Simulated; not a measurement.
# C: element swaps in one structure

The structure type of C is kept and its elements are changed: C → Sn. Wanted are volume, gap and formation energy of each.

Program: an electronic-structure code. Level of theory: DFT r2SCAN, scalar-relativistic, plane waves, PAW. These are calculated values, not measurements.

2 further runs of the same task are left out: 2 set aside as unsound or not needed.

## 1. The starting structure

It takes space group Fmmm (No. 69, orthorhombic). Conventional cell: a = 2.456 Å, b = 4.253 Å, c = 7.116 Å, α = 90.00°, β = 90.00°, γ = 90.00°. C (site symmetry m2m) is surrounded by 3 C at 1.42 Å.

Structure file:

```
C
1.0
     1.22812   -2.12646    0.00000
     1.22812    2.12646    0.00000
     0.00000    0.00000    7.11555
C
4
Cartesian
  1.2281 1.7721 5.3361
  1.2281 -0.3544 1.7794
  1.2281 -1.7721 1.7794
  1.2281 0.3544 5.3361
```

It goes back to an entry of the Materials Project, which need not be the stable form.

This cell was relaxed beforehand with the same method: volume 9.29 Å³/atom, gap on the mesh none (metal).

## 2. The substitution C → Sn

Sn starts from the relaxed positions of C, with all lengths scaled by 1.474, a guess from tabulated radii.

## 3. Quick check of gap, pressure and forces (Sn)

input.yaml

```yaml
crystal:
  lattice:
    - [1.8099236556, -3.1338300104, 0.0]
    - [1.8099236556, 3.1338300104, 0.0]
    - [0.0, 0.0, 10.486403684]
  atoms:
    - { symbol: Sn, position: [0.0833249879, 0.9166750121, 0.7499218063] }
    - { symbol: Sn, position: [0.5833249879, 0.4166750121, 0.2500781937] }
    - { symbol: Sn, position: [0.9166750121, 0.0833249879, 0.2500781937] }
    - { symbol: Sn, position: [0.4166750121, 0.5833249879, 0.7499218063] }
basis:
  ecutwfc: 500
kpoints:
  mp_grid: { grid: [6, 6, 2] }
hamiltonian:
  xc: r2scan
scf:
  occupations: { method: gaussian, width: 0.1 }
output:
  forces: true
  stress: true
  eigenvalues: true
```

On the command line:

```console
dft run input.yaml --threads 1 --pin off --max-ram 2560MiB --backend cpu --events-out ev --progress --plain --runs-dir out
```

Output, shortened:

```text
Warning: RAYON_NUM_THREADS=1 ignored (pool sized by the plan → 1); use --threads N
[...]
Pseudopotentials: kind: paw
Pseudopotential: Sn, paw, valence charge 14, recommended cutoff 500 eV (meta_gga), Sn.paw
Functional definition: r2SCAN
[...]
Crystal: 4 atoms, lattice volume = 118.958 Å³
Basis set: ecut = 500 eV, 3051 PW (Γ), exchange–correlation on 108×108×320 points (64 copies of the dense FFT grid, shifted against one another)
Bands: 34, of which v1, the nominal top of the filled ones, is band 28 counted from 1 (27 counted from 0)
Symmetry: 8 space group operations
Space group: Cmme (ITA 67), of the structure as read, at distance tolerance 4.9e-5 Å
k-points: 26 of 72
[...]
SCF converged after 7 iterations
Free energy (F): -24130.084157 eV
[...]
E sigma→0 (E₀):  -24130.083477 eV
Entropy (-TS):   -0.001360 eV (-0.340 meV/atom)
Fermi energy:    9.707612 eV
[...]
--- Forces (eV/Å), atoms counted from 1 ---
  atom   1  Sn    -0.00000000     0.01129980    -0.00003458
  atom   2  Sn    -0.00000000     0.01129980     0.00003458
  atom   3  Sn    -0.00000000    -0.01129980     0.00003458
  atom   4  Sn    -0.00000000    -0.01129980    -0.00003458
[...]
--- Stress (GPa, compression-positive) ---
      149.936608       0.000000       0.000000
        0.000000     150.022999       0.000000
        0.000000       0.000000      -0.694988
  P = ⅓ Tr σ = 99.7549 GPa (997.549 kbar)
--- Band table (eV; the first three rows and the last of 26) ---
[...]
```

It took 14 s on 1 thread of Arm Neoverse V2, shared host; peak memory 0.63 GiB.

From the probe: pressure 99.8 GPa, largest force 0.01 eV/Å, gap on this mesh none (metal). With stress or forces this large, a rough relaxation on a coarse mesh goes ahead of the careful one.

(Continued in part 2 of 3.)
